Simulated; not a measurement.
# CH₇OSi₂ radical: single points with varied inputs, part 2 of 2

Gaussian basis; the settings change from run to run. Earlier steps stand in the parts before.

### Step 8. LC-wPBE/def2-TZVP

Set apart from the defaults: coordinates scaled by 0.92.

File in.yaml:

```yaml
crystal:
  periodic: [false, false, false]
  atoms:
    - {symbol: C, position_ang: [0.433961, 2.026244, -0.203523]}
    - {symbol: O, position_ang: [-0.029466, 0.903308, 0.249167]}
    - {symbol: Si, position_ang: [-0.411364, -0.278012, -0.622959]}
    - {symbol: Si, position_ang: [-0.496021, -2.036353, 0.608684]}
    - {symbol: H, position_ang: [1.087161, 1.881156, -0.957910]}
    - {symbol: H, position_ang: [-0.313412, 2.616025, -0.532083]}
    - {symbol: H, position_ang: [0.907675, 2.496677, 0.546523]}
    - {symbol: H, position_ang: [0.492598, -0.370895, -1.663181]}
    - {symbol: H, position_ang: [-1.476072, -1.886133, 1.550465]}
    - {symbol: H, position_ang: [0.685169, -2.314187, 1.246537]}
    - {symbol: H, position_ang: [-0.820060, -3.090269, -0.202954]}
basis:
  gaussian: {orbitals: def2-TZVP}
magnetization: {spin_polarized: true, initial_magnetization: 1}
hamiltonian: {xc: {name: LC-wPBE}}
output: {forces: true}
```

Run with:

```sh
$ dft run in.yaml --threads 2 --pin off --events-out ev --progress --plain --max-ram 22528MiB --backend cpu
```

The log of the run:

```text
Functional definition: LC-wPBE
  name "LC-wPBE"
  cite "Vydrov & Scuseria, J. Chem. Phys. 125, 234109 (2006) doi:10.1063/1.2409292"
  cite "Heyd & Scuseria, J. Chem. Phys. 120, 7274 (2004) doi:10.1063/1.1668634"
  cite "Ernzerhof & Perdew, J. Chem. Phys. 109, 3313 (1998) doi:10.1063/1.476928"
  cite "Perdew, Burke & Ernzerhof, Phys. Rev. Lett. 77, 3865 (1996) doi:10.1103/PhysRevLett.77.3865"
  parent pbe
  parameter omega = 0.4/bohr
  exchange = pbe_x_sr(omega) + exact_x_lr(omega)
  correlation = pbe_c
1143 factors; their error is unknown
437 factors; integrals over basis functions are off by at most 1.7e-5 eV
mean field evaluation 1: about -18941.6344 eV, gradient 3.3e1 eV
mean field evaluation 2: about -18942.0699 eV, gradient 3.4e1 eV
mean field evaluation 4: about -18945.6731 eV, gradient 1.3e0 eV
mean field evaluation 8: about -18945.6937 eV, gradient 5.2e-2 eV
mean field evaluation 16: about -18945.6693 eV, gradient 1.8e-4 eV
mean field -18945.66927188 eV, -696.2405039057 hartree, gradient 8.5e-5 eV, S^2 0.755290; 0 other end points of the search recorded, 0 dependent functions left out
the calculation of the forces begins
reference -18945.66927189 eV, -696.2405039061 hartree; 25, 24 occupied and 153, 154 virtual orbitals, 1143 factors
Total energy: -18945.66927189 eV, -696.2405039061 hartree
Atom 0 at     0.433961     2.026244    -0.203523 Å, force     0.587173     1.589782    -0.179660 eV/Å
Atom 1 at    -0.029466     0.903308     0.249167 Å, force    -0.761797    -0.623413     4.773556 eV/Å
Atom 2 at    -0.411364    -0.278012    -0.622959 Å, force    -2.908945    -2.611923    -2.563778 eV/Å
Atom 3 at    -0.496021    -2.036353     0.608684 Å, force    -0.012720     0.018067    -0.126122 eV/Å
Atom 4 at     1.087161     1.881156    -0.957910 Å, force     2.523571    -0.342570    -2.882347 eV/Å
Atom 5 at    -0.313412     2.616025    -0.532083 Å, force    -2.700794     2.444253    -1.306769 eV/Å
Atom 6 at     0.907675     2.496677     0.546523 Å, force     1.934644     2.142819     2.687831 eV/Å
Atom 7 at     0.492598    -0.370895    -1.663181 Å, force     1.602935    -0.162804    -2.038363 eV/Å
Atom 8 at    -1.476072    -1.886133     1.550465 Å, force    -1.995752     0.282158     1.956893 eV/Å
Atom 9 at     0.685169    -2.314187     1.246537 Å, force     2.382095    -0.539582     1.280951 eV/Å
Atom 10 at    -0.820060    -3.090269    -0.202954 Å, force    -0.650410    -2.196787    -1.602194 eV/Å
Dipole moment:     0.130776     0.256679    -0.058331 e Å
```

Run time: 4.6 s. Hardware: 2 threads of AMD EPYC 7R13, shared host.

Largest force 4.874 eV/Å, dipole 1.41 D, ⟨S²⟩ 0.755.

### Step 9. rPW86-PBE/6-31G

This run has finite nuclei, D3(BJ) dispersion.

File in.yaml:

```yaml
crystal:
  periodic: [false, false, false]
  atoms:
    - {symbol: C, position_ang: [0.471696, 2.202439, -0.221220]}
    - {symbol: O, position_ang: [-0.032028, 0.981857, 0.270834]}
    - {symbol: Si, position_ang: [-0.447134, -0.302187, -0.677129]}
    - {symbol: Si, position_ang: [-0.539153, -2.213427, 0.661614]}
    - {symbol: H, position_ang: [1.181697, 2.044735, -1.041207]}
    - {symbol: H, position_ang: [-0.340665, 2.843505, -0.578351]}
    - {symbol: H, position_ang: [0.986604, 2.713779, 0.594046]}
    - {symbol: H, position_ang: [0.535432, -0.403147, -1.807805]}
    - {symbol: H, position_ang: [-1.604426, -2.050145, 1.685288]}
    - {symbol: H, position_ang: [0.744749, -2.515421, 1.354932]}
    - {symbol: H, position_ang: [-0.891369, -3.358988, -0.220602]}
basis:
  gaussian: {orbitals: 6-31G, nuclear_model: gaussian}
magnetization: {spin_polarized: true, initial_magnetization: 1}
hamiltonian: {xc: {name: rPW86-PBE}, dispersion: d3bj}
```

Launched as before.

The log of the run:

```text
Functional definition: rPW86-PBE
  name "rPW86-PBE"
  cite "Murray, Lee & Langreth, J. Chem. Theory Comput. 5, 2754 (2009) doi:10.1021/ct900365q"
  cite "Perdew, Burke & Ernzerhof, Phys. Rev. Lett. 77, 3865 (1996) doi:10.1103/PhysRevLett.77.3865"
  parent pbe
  exchange = rpw86_x
  correlation = pbe_c
706 factors; integrals over basis functions are off by at most 1.9e-4 eV
mean field evaluation 1: about -18965.3345 eV, gradient 3.8e1 eV
mean field evaluation 2: about -18911.3357 eV, gradient 1.1e2 eV
mean field evaluation 4: about -18971.2908 eV, gradient 9.4e0 eV
mean field evaluation 8: about -18971.6302 eV, gradient 4.2e-1 eV
mean field evaluation 16: about -18971.6311 eV, gradient 1.6e-4 eV
mean field -18971.63110066 eV, -697.1945835157 hartree, gradient 3.4e-5 eV, S^2 0.750906; 0 other end points of the search recorded, 0 dependent functions left out
reference -18971.63121050 eV, -697.1945875522 hartree; 25, 24 occupied and 33, 34 virtual orbitals, 706 factors
Total energy: -18971.85867299 eV, -697.2029466447 hartree
```

Wall time 2.9 s (2 threads of AMD EPYC 7R13, shared host).

⟨S²⟩ 0.751.

### Step 10. LC-wPBE/6-31G

Edit in.yaml of step 9 so:

```diff
@@ -15,4 +15,4 @@
 basis:
-  gaussian: {orbitals: 6-31G, nuclear_model: gaussian}
+  gaussian: {orbitals: 6-31G}
 magnetization: {spin_polarized: true, initial_magnetization: 1}
-hamiltonian: {xc: {name: rPW86-PBE}, dispersion: d3bj}
+hamiltonian: {xc: {name: LC-wPBE}}
```

Launched as before.

The log of the run:

```text
Functional definition: LC-wPBE
  name "LC-wPBE"
  cite "Vydrov & Scuseria, J. Chem. Phys. 125, 234109 (2006) doi:10.1063/1.2409292"
  cite "Heyd & Scuseria, J. Chem. Phys. 120, 7274 (2004) doi:10.1063/1.1668634"
  cite "Ernzerhof & Perdew, J. Chem. Phys. 109, 3313 (1998) doi:10.1063/1.476928"
  cite "Perdew, Burke & Ernzerhof, Phys. Rev. Lett. 77, 3865 (1996) doi:10.1103/PhysRevLett.77.3865"
  parent pbe
  parameter omega = 0.4/bohr
  exchange = pbe_x_sr(omega) + exact_x_lr(omega)
  correlation = pbe_c
706 factors; integrals over basis functions are off by at most 1.9e-4 eV
354 factors; integrals over basis functions are off by at most 1.1e-5 eV
mean field evaluation 1: about -18938.7294 eV, gradient 2.6e1 eV
mean field evaluation 2: about -18938.1499 eV, gradient 3.1e1 eV
mean field evaluation 4: about -18941.5834 eV, gradient 7.7e-1 eV
mean field evaluation 8: about -18941.5739 eV, gradient 2.5e-2 eV
mean field evaluation 16: about -18941.5739 eV, gradient 1.8e-5 eV
mean field -18941.57392279 eV, -696.0900026025 hartree, gradient 1.8e-5 eV, S^2 0.751939; 0 other end points of the search recorded, 0 dependent functions left out
reference -18941.57392279 eV, -696.0900026027 hartree; 25, 24 occupied and 33, 34 virtual orbitals, 706 factors
Total energy: -18941.57392279 eV, -696.0900026027 hartree
```

Run time: 1.4 s. Hardware: 2 threads of AMD EPYC 7R13, shared host.

⟨S²⟩ 0.752.

### Step 11. The runs in one table

| level | charge | multiplicity | geometry | functions | energy (eV) | time |
| --- | --- | --- | --- | --- | --- | --- |
| B2GP-PLYP/aug-cc-pVTZ | 0 | 2 | relaxed | 353 | -18942.740 | 3.3 s |
| PBE0-DH/def2-TZVP | 0 | 4 | shaken | 178 | -18936.759 | 26 s |
| B2GP-PLYP/aug-pcseg-2 | 1 | 1 | relaxed | 353 | -18935.118 | 10 s |
| HF/cc-pVDZ | 0 | 2 | relaxed | 99 | -18933.616 | 3.9 s |
| HSE06/def2-SVP | -1 | 1 | relaxed | 99 | -18934.849 | 1.7 s |
| B2GP-PLYP/def2-TZVPP | 1 | 1 | relaxed | 244 | -18935.058 | 16 s |
| LC-wPBE/def2-TZVP | 0 | 2 | scaled | 178 | -18945.669 | 4.6 s |
| rPW86-PBE/6-31G | 0 | 2 | relaxed | 58 | -18971.859 | 2.9 s |
| LC-wPBE/6-31G | 0 | 2 | relaxed | 58 | -18941.574 | 1.4 s |

### Step 12. Results

This closing draws on all 2 parts.

| quantity | value |
| --- | --- |
| runs | 9 |
| quickest | LC-wPBE/6-31G, 1.4 s |
| slowest | PBE0-DH/def2-TZVP, 26 s |
| spread of total energies, same state and geometry | 38.2 eV |

**Reading.** PBE0-DH/def2-TZVP took 18 times as long as LC-wPBE/6-31G. The jobs differ in tasks and options as well as level. The totals spread over 38 eV; they can't be compared across methods or bases. Some of these runs are scalar-relativistic and others not, which shifts the totals of all-electron atoms past neon by eV; core potentials, where a basis has them, take the core out of the total altogether. At the PBE0-D4/def2-TZVP geometry and in the same state, runs without warnings or point charges leave forces up to 0.99 eV/Å (HF/cc-pVDZ), against 4.9 eV/Å where the atoms were moved.
